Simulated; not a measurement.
# Ca3GeN: properties of a relaxed candidate, part 2 of 2

The task, for Ca3GeN: compute bands, density of states and charges, tighten the relaxation, test it by its phonons and get its elastic tensor.

DFT PBE, scalar-relativistic, plane waves, PAW. Earlier steps stand in the parts before.

## (6) Force constants and dispersion

File input.yaml:

```yaml
crystal:
  lattice:
    - [4.8198452304, 0.0, 0.0]
    - [0.0, 4.8198452304, 0.0]
    - [0.0, 0.0, 4.8198452304]
  atoms:
    - { symbol: Ca, position: [0.0, 0.5, 0.5] }
    - { symbol: Ca, position: [0.5, 0.0, 0.5] }
    - { symbol: Ca, position: [0.5, 0.5, 0.0] }
    - { symbol: Ge, position: [0.0, 0.0, 0.0] }
    - { symbol: "N", position: [0.5, 0.5, 0.5] }
basis:
  ecutwfc: 420
kpoints:
  mp_grid: { grid: [8, 8, 8] }
hamiltonian:
  xc: pbe
scf:
  occupations: { method: fermi_dirac, width: 0.15 }
output:
  eigenvalues: true
phonons:
  method: dfpt
  eigenvectors: true
  qmesh: [2, 2, 2]
  temperatures: { t_max: 1000, t_step: 100 }
  qpath:
    path:
      - [[0.0, 0.0, 0.0], [0.0, 0.5, 0.0], [0.5, 0.5, 0.0], [0.0, 0.0, 0.0], [0.5, 0.5, 0.5], [0.0, 0.5, 0.0]]
      - [[0.5, 0.5, 0.5], [0.5, 0.5, 0.0]]
    npoints: 8
```

The run is started by

```bash
dft run input.yaml --threads 1 --pin off --max-ram 2560MiB --backend cpu --events-out ev --progress --plain --runs-dir out
```

The log of the run:

```text
Warning: RAYON_NUM_THREADS=1 ignored (pool sized by the plan → 1); use --threads N
band count auto-derived: 31 (N_el = 49.0; filled up to band 25; 30 by the electrons, moments and atoms)
Engine: dft, x86_64-unknown-linux-gnu
Pseudopotentials: kind: paw
Pseudopotential: Ca, paw, valence charge 10, recommended cutoff 420 eV (normal), Ca.paw
Pseudopotential: Ge, paw, valence charge 14, recommended cutoff 420 eV (normal), Ge.paw
Pseudopotential: N, paw, valence charge 5, recommended cutoff 420 eV (normal), N.paw
Functional definition: PBE
  parameter kappa = 0.804
  parameter beta = 0.06672455060314922
  exchange = pbe_x(kappa = kappa, mu = beta*pi^2/3)
  correlation = pbe_c(beta = beta)
Crystal: 5 atoms, lattice volume = 111.969 Å³
Basis set: ecut = 420 eV, 2109 PW (Γ), exchange–correlation on 72×72×72 points (8 copies of the dense FFT grid, shifted against one another)
Bands: 31, of which v1, the nominal top of the filled ones, is band 25 counted from 1 (24 counted from 0)
Symmetry: 48 space group operations
k-points: 35 of 512
Non-local potential: Ca, projectors of the file, l = 0: 3, l = 1: 2, l = 2: 2
Non-local potential: Ge, projectors of the file, l = 0: 2, l = 1: 2, l = 2: 3, l = 3: 1
Non-local potential: N, projectors of the file, l = 0: 2, l = 1: 2, l = 2: 1
PAW form: soft (Blöchl's): semilocal exchange-correlation on the pseudo side does not see the compensation charge
PAW one-centre angular grid: Ca, 110 points (default); XC on 64 Gauss nodes
PAW one-centre angular grid: Ge, 590 points (default); XC on 64 Gauss nodes
PAW one-centre angular grid: N, 110 points (default); XC on 64 Gauss nodes
Initial density: superposition of atomic densities (neutral atoms: chi_scale 0, normalization atom), corrected by the library's trained network
Initial wavefunctions: pseudopotential atomic-orbital guess
Functional: x = pbe(κ = 0.804, μ = 0.2195149727645171), c = pbe(β = 0.06672455060314922)
SCF iter   1: F=—  HF=-10133.362558 eV  |F-HF|=—  |Δ(HF+E_count)|=         —  Δρ=1.81e-3  dr2=8.37e-3  ethr=1.77e-3  ⟨swp⟩=8.6  Hψ=5118  notcnv=0
preconditioner: auto → Kerker (q_TF=auto, 2.377 Å⁻¹)  [metal: Δε(μ)=0.031 eV  Ē_g=6.402 eV  σ=0.150 eV  W_gap=0.05  n_scr=26 (ndim 8)  ℏωp=13.6 eV  f_vac=0.000  D(μ)=3.11/eV (n_scr^D=18)]
SCF iter   2: F=—  HF=-10133.362827 eV  |F-HF|=—  |Δ(HF+E_count)|=   2.70e-4  Δρ=9.74e-4  dr2=2.83e-3  ethr=1.71e-5  ⟨swp⟩=1.9  Hψ=1523  notcnv=0
SCF iter   3: F=—  HF=-10133.362638 eV  |F-HF|=—  |Δ(HF+E_count)|=   1.89e-4  Δρ=5.25e-4  dr2=3.40e-4  ethr=5.78e-6  ⟨swp⟩=2.0  Hψ=1320  notcnv=0
SCF iter   4: F=—  HF=-10133.362566 eV  |F-HF|=—  |Δ(HF+E_count)|=   7.19e-5  Δρ=1.62e-4  dr2=6.07e-5  ethr=6.93e-7  ⟨swp⟩=2.1  Hψ=1839  notcnv=0
SCF iter   5: F=—  HF=-10133.362561 eV  |F-HF|=—  |Δ(HF+E_count)|=   5.08e-6  Δρ=1.26e-4  dr2=2.59e-5  ethr=1.24e-7  ⟨swp⟩=2.0  Hψ=1843  notcnv=0
SCF iter   6: F=—  HF=-10133.362555 eV  |F-HF|=—  |Δ(HF+E_count)|=   5.73e-6  Δρ=3.15e-5  dr2=1.59e-6  ethr=5.29e-8  ⟨swp⟩=2.0  Hψ=1802  notcnv=0
SCF iter   7: F=—  HF=-10133.362555 eV  |F-HF|=—  |Δ(HF+E_count)|=   1.70e-7  Δρ=7.24e-6  dr2=9.43e-8  ethr=3.24e-9  ⟨swp⟩=2.0  Hψ=1289  notcnv=0
SCF iter   8: F=—  HF=-10133.362555 eV  |F-HF|=—  |Δ(HF+E_count)|=   5.65e-9  Δρ=2.78e-6  dr2=1.20e-8  ethr=1.93e-10  ⟨swp⟩=2.0  Hψ=1320  notcnv=0
SCF iter   9: F=—  HF=-10133.362555 eV  |F-HF|=—  |Δ(HF+E_count)|=   1.92e-9  Δρ=6.59e-7  dr2=6.90e-10  ethr=2.46e-11  ⟨swp⟩=2.0  Hψ=1352  notcnv=0
SCF iter  10: F=-10133.362555 eV  HF=-10133.362555 eV  |F-HF|=0.00e0  |Δ(HF+E_count)|=  1.16e-10  Δρ=7.09e-8  dr2=6.31e-12  ethr=1.00e-12  ⟨swp⟩=4.0  Hψ=4958  notcnv=0
SCF 1 converged in 10 iterations: F = -10133.362555 eV  dr2 = 6.31e-12
phonons: the bands overlap, so this run is a metal and interpolates without the dipole-dipole term. If the crystal is really an insulator or semiconductor, its LO-TO splitting is missing
NSCF: frozen V_eff on 35 k-points
NSCF: frozen V_eff on 125 k-points
DFPT response loops at q = (0, 0, 0) (fractional): preconditioner auto → Kerker (q_TF=auto, 2.377 Å⁻¹) (partly filled bands, converged f_vac=0.000); β = 1.00, the filter's whole step (`scf.mixing.beta` (0.50) is not read by the response loops under this deck's `scf.mixing.preconditioner`; to damp them name `kerker` or `kerker_dos`, under which they read `scf.mixing.beta`, and type it under 1.00, their step now; both keys bind the ground state too); Broyden in place of MSR1
NSCF: frozen V_eff on 250 k-points
DFPT response loops at q = (0, 0, -0.5) (fractional): mixed as the last ones told, above
NSCF: frozen V_eff on 250 k-points
DFPT response loops at q = (0, -0.5, -0.5) (fractional): mixed as the last ones told, above
NSCF: frozen V_eff on 250 k-points
DFPT response loops at q = (-0.5, -0.5, -0.5) (fractional): mixed as the last ones told, above
SCF converged after 10 iterations
Free energy (F): -10133.362555 eV
Harris-Foulkes:  -10133.362555 eV  (|F-HF|=0.00e0)
Internal energy: -10133.136709 eV  (E = F + TS)
E sigma→0 (E₀):  -10133.249632 eV
Entropy (-TS):   -0.225846 eV (-45.169 meV/atom)
Fermi energy:    7.385056 eV
--- Per-component energies (eV) ---
  E_band       = -537.258752
  E_kinetic    = 1076.700771
  E_local      = -4756.441893  (includes V_loc(G=0)·N_el)
  E_nonlocal   = 653.671909
  E_hartree    = 1834.229528
  E_xc         = -548.588001
  E_vxc        = -656.159220  (∫ρ·V_xc dr)
  E_paw        = -4720.810756  (= ΣΔE_a)
  E_vpaw       = -523.489710  (= ΣTr[D̂ρ^β])
  E_aug_tail   = 0.000353  (compensation charges beyond the density's cutoff)
  E_ewald      = -3671.898621
  E_smearing   = -0.225846  (= −TS)
  E_closure    = 0.000000  (closes the sum)
  Σ components = -10133.362555   (vs F -10133.362555, Δ=0.00e0)
--- Band table (eV; the first three rows and the last of 35) ---
  k-point 0: bands = ["-32.5498", "-32.4637", "-32.4637", "-15.8455", "-15.8455", "-15.8455", "-15.8429", "-15.8429", "-13.7723", "-13.7723", "-13.7723", "-13.5981", "-13.5981", "-13.5981", "-13.3224", "-13.3224", "-13.3224", "-4.6881", "-0.0143", "6.6061", "6.6061", "6.6061", "8.3747", "8.3747", "8.3747", "8.4955", "8.4955", "9.5104", "9.5104", "9.5104", "9.6270"]
  k-point 1: bands = ["-32.5469", "-32.4665", "-32.4636", "-15.8457", "-15.8457", "-15.8455", "-15.8430", "-15.8428", "-13.7642", "-13.7642", "-13.7637", "-13.6007", "-13.6007", "-13.5992", "-13.3422", "-13.3279", "-13.3279", "-4.6370", "0.0319", "6.3519", "6.5973", "6.5973", "7.4967", "8.1104", "8.1104", "8.6101", "8.9686", "9.5679", "9.8952", "9.8952", "10.2888"]
  k-point 2: bands = ["-32.5388", "-32.4745", "-32.4636", "-15.8461", "-15.8461", "-15.8455", "-15.8433", "-15.8426", "-13.7421", "-13.7421", "-13.7388", "-13.6090", "-13.6090", "-13.6018", "-13.3937", "-13.3416", "-13.3416", "-4.5105", "0.1496", "5.8407", "6.5778", "6.5796", "6.5796", "7.7192", "7.7192", "8.9278", "9.4286", "9.7281", "10.6329", "10.6329", "11.2085"]
  k-point 34: bands = ["-32.4914", "-32.4914", "-32.4914", "-15.8457", "-15.8457", "-15.8457", "-15.8419", "-15.8419", "-13.9470", "-13.8003", "-13.8003", "-13.8003", "-13.4787", "-13.4787", "-13.4787", "-13.2319", "-13.2319", "-3.6456", "0.5656", "5.0165", "5.0165", "5.0165", "6.6237", "6.6237", "6.6237", "10.0890", "10.0890", "10.0890", "11.3915", "11.3915", "11.3915"]
--- Phonons (Γ-DFPT): 4 representative perturbations + reference (Σ response iterations 12) ---
  ASR residual: 1.667e-4 → 0.000e0 eV/Å²; symmetrization residual: 2.265e-6 eV/Å²
  ASR residual per site (eV/Å²): 1.67e-4 1.67e-4 1.67e-4 1.44e-5 3.75e-5
  Γ frequencies (cm⁻¹): 0.00 0.00 0.00 110.67 110.67 110.67 133.27 133.27 133.27 250.82 250.82 250.82 327.11 327.11 327.11
--- Phonons (arbitrary-q DFPT): 4 irreducible q on the 2×2×2 mesh ---
  q = [0.0000, 0.0000, 0.0000] (star 1, of the zone-centre solve; hermiticity 5.83e-7, symmetrization 3.06e-12): -0.00 0.00 0.00 110.67 110.67 110.67 133.27 133.27 133.27 250.82 250.82 250.82 327.11 327.11 327.11
  q = [0.0000, 0.0000, -0.5000] (star 3, 9 solved perturbations in 975 linear systems a pass and spin channel, the states on 125 of 512 k-point pairs; hermiticity 8.64e-7, symmetrization 5.39e-13): 86.26 86.26 98.20 98.20 102.20 126.90 139.75 150.33 150.33 227.04 227.04 250.19 326.57 326.57 388.66
  q = [0.0000, -0.5000, -0.5000] (star 3, 9 solved perturbations in 975 linear systems a pass and spin channel, the states on 125 of 512 k-point pairs; hermiticity 9.07e-7, symmetrization 9.84e-13): 37.56 88.01 96.46 96.46 140.03 140.03 141.90 141.90 188.37 199.84 204.05 287.69 335.67 398.34 398.34
  q = [-0.5000, -0.5000, -0.5000] (star 1, 4 solved perturbations in 350 linear systems a pass and spin channel, the states on 125 of 512 k-point pairs; hermiticity 8.69e-7, symmetrization 2.99e-12): 38.24 38.24 38.24 96.15 96.15 96.15 199.84 199.84 202.45 202.45 202.45 331.72 396.12 396.12 396.12
  sum rule: each row above includes the acoustic sum rule's correction from the zone centre's row sums; it moved no ω² by more than (1.06 cm⁻¹)²
  mesh force constants: q→R imaginary residual 4.13e-18; ASR residual 1.667e-4 → 0.000e0 eV/Å²; symmetrization residual 1.243e-14 eV/Å²
  interpolated dispersion: 50 rows × 15 modes
  density of states and harmonic sums: on the 14×14×14 q-mesh, interpolated from the force constants of a 2×2×2 supercell (no non-analytic term)
  largest difference from the sums on the solved wave vectors: F 5.98e-2 eV, S 9.20e-5 and C_V 3.22e-5 eV/K
  zero-point energy: 0.175659 eV/cell   skipped modes (ω ≤ 0): 3   left out of the sums: 7.29e-5 of the cell's modes: C_V's classical limit lies that fraction below 3 k_B per atom; for a crystal, a wire or a layer, F and S can be off by more, and a phonons.interpolated_qmesh denser along its periods is the remedy for the sampling
```

Run time: 6.8 min. Hardware: 1 thread of AMD EPYC 9R45 (Zen 5), shared host; peak memory 1.4 GiB.

From phbands.tsv, interpolated from the 2×2×2 mesh, the frequencies at the labelled points (cm⁻¹; i: imaginary):

```
point                                              frequencies
    X  86 86 98 98 102 127 140 150 150 227 227 250 327 327 389
    M  38 88 96 96 140 140 142 142 188 200 204 288 336 398 398
    R    38 38 38 96 96 96 200 200 202 202 202 332 396 396 396
```

Phonon density of states in bins of 20 cm⁻¹:

bin centre (cm⁻¹), share of modes (%) and a bar:
```
       10        0.0 
       30        0.3 
       50        2.4 ####
       70        6.7 ############
       90       17.3 ##############################
      110       11.1 ###################
      130        6.5 ###########
      150        6.5 ###########
      170        5.4 #########
      190        3.8 #######
      210        7.3 #############
      230        5.3 #########
      250        2.2 ####
      270        2.6 ####
      290        1.8 ###
      310        0.7 #
      330        5.4 #########
      350        4.3 ########
      370        4.0 #######
      390        6.4 ###########
```

Harmonic thermodynamics from phthermo.tsv, per atom:

```
T (K)  F_vib (meV)  S (k_B)  C_V (k_B)
    0         35.1     0.00       0.00
  100         30.9     1.32       1.77
  200         12.7     2.82       2.52
  300        -16.5     3.90       2.76
  400        -53.7     4.70       2.86
  500        -97.1     5.35       2.91
  600       -145.5     5.88       2.93
  700       -198.2     6.33       2.95
  800       -254.5     6.73       2.96
  900       -314.1     7.08       2.97
 1000       -376.4     7.39       2.98
```

## (7) Strained cells: the elastic tensor

Changes to input.yaml since step 6:

```diff
@@ -20,12 +20,8 @@
 output:
+  forces: true
+  stress: true
   eigenvalues: true
-phonons:
-  method: dfpt
-  eigenvectors: true
-  qmesh: [2, 2, 2]
-  temperatures: { t_max: 1000, t_step: 100 }
-  qpath:
-    path:
-      - [[0.0, 0.0, 0.0], [0.0, 0.5, 0.0], [0.5, 0.5, 0.0], [0.0, 0.0, 0.0], [0.5, 0.5, 0.5], [0.0, 0.5, 0.0]]
-      - [[0.5, 0.5, 0.5], [0.5, 0.5, 0.0]]
-    npoints: 8
+elastic:
+  mode: relaxed_ion
+  amplitude: 0.005
+  stencil: two_point
```

The run is started by

```bash
dft run input.yaml --threads 1 --pin off --max-ram 2560MiB --backend cpu --events-out ev --progress --plain --runs-dir out
```

The log of the run (excerpt; [...] marks lines left out):

```text
Warning: RAYON_NUM_THREADS=1 ignored (pool sized by the plan → 1); use --threads N
band count auto-derived: 33 (N_el = 49.0; filled up to band 25; 30 by the electrons, moments and atoms)
[...]
Pseudopotentials: kind: paw
Pseudopotential: Ca, paw, valence charge 10, recommended cutoff 420 eV (normal), Ca.paw
Pseudopotential: Ge, paw, valence charge 14, recommended cutoff 420 eV (normal), Ge.paw
Pseudopotential: N, paw, valence charge 5, recommended cutoff 420 eV (normal), N.paw
Functional definition: PBE
[...]
Crystal: 5 atoms, lattice volume = 111.969 Å³
Basis set: ecut = 420 eV, 2109 PW (Γ), exchange–correlation on 72×72×72 points (8 copies of the dense FFT grid, shifted against one another)
Bands: 33, of which v1, the nominal top of the filled ones, is band 25 counted from 1 (24 counted from 0)
Symmetry: 48 space group operations
[...]
  moduli (Voigt/Reuss/Hill, GPa): K = 54.88/54.88/54.88   G = 40.34/40.23/40.28   E = 97.09   ν = 0.205
  mechanically stable: yes (min eigenvalue of sym C = 42.06 GPa)
  strain η (Voigt 11):  stress-route row diagonal C_11 = 105.22 GPa, energy-path curvature d²(F+E_count+ΔE)/dδ²/Ω₀ = 105.22 GPa
         δ    σ_11 (GPa)             F (eV)   n_scf  n_hpsi   n_pw
    -5.000e-3      -0.5386      -10133.3616170      12   57938   2224   relax 0 steps, max|allowed force component| 5.88e-30 eV/Å
     5.000e-3       0.5136      -10133.3616634      10   52197   2272   relax 0 steps, max|allowed force component| 1.71e-28 eV/Å
  strain η (Voigt 23):  stress-route row diagonal C_44 = 42.06 GPa, energy-path curvature d²(F+E_count+ΔE)/dδ²/Ω₀ = 42.07 GPa
         δ    σ_23 (GPa)             F (eV)   n_scf  n_hpsi   n_pw
    -5.000e-3      -0.2103      -10133.3621984      10   72487   2256   relax 0 steps, max|allowed force component| 6.51e-30 eV/Å
     5.000e-3       0.2103      -10133.3621984       9   62928   2256   relax 0 steps, max|allowed force component| 7.77e-30 eV/Å
```

It took 39 s on 1 thread of AMD EPYC 9R45 (Zen 5), shared host; peak memory 0.64 GiB.

Derived from the tensor and the density, 3.068 g/cm³, with v_l = √((B+4G/3)/ρ), v_t = √(G/ρ), v_m = [(2/v_t³+1/v_l³)/3]^(−1/3) and Θ = (ħ/k_B)·v_m·(6π²n/V)^(1/3):

| quantity | value |
| --- | --- |
| bulk modulus B | 54.9 GPa |
| shear modulus G | 40.3 GPa |
| B/G | 1.36 |
| universal anisotropy index | 0.01 |
| sound speeds v_l, v_t | 5949, 3623 m/s |
| Debye temperature Θ | 423 K |

## (8) Summary of results

This closing draws on all 2 parts.

| quantity | value |
| --- | --- |
| gap | none (metal) |
| states at the Fermi level | 4.57 per eV per cell |
| Bader charges | Ca +1.31, Ge -1.98, N -1.93 e |
| highest frequency on the q mesh | 398 cm⁻¹ |
| zero-point energy | 35.1 meV/atom |
| S and C_V at 300 K | 3.90 and 2.76 k_B/atom |
| C11, C12, C44 (relaxed-ion) | 105, 30, 42 GPa |
| B, G, E (Hill) (relaxed-ion) | 55, 40, 97 GPa |
| Poisson ratio (relaxed-ion) | 0.21 |
| Debye temperature | 423 K |

**Reading.** Bands cross the Fermi level: a metal at this level of theory. Of the projected weight within 0.25 eV of the Fermi level, the largest part is Ge 4p (86 %). The projections leave out shells that the potentials don't hold, such as empty d states. Bader charges reach 2.0 e, so charge transfer in this metal is strong. On the 2×2×2 q mesh all modes are real. At 300 K the heat capacity has reached 92 % of the Dulong–Petit value, so most modes are already excited. It is stable against strain: the least eigenvalue of C is 42 GPa. B/G = 1.36 lies under 1.75, which by Pugh's rule of thumb suggests brittle behaviour; the elastic response is close to isotropic. The final runs have no spin polarisation, so no magnetic state was tried and one may lie lower. In a metal such response values depend on mesh and smearing, which were not converged here.
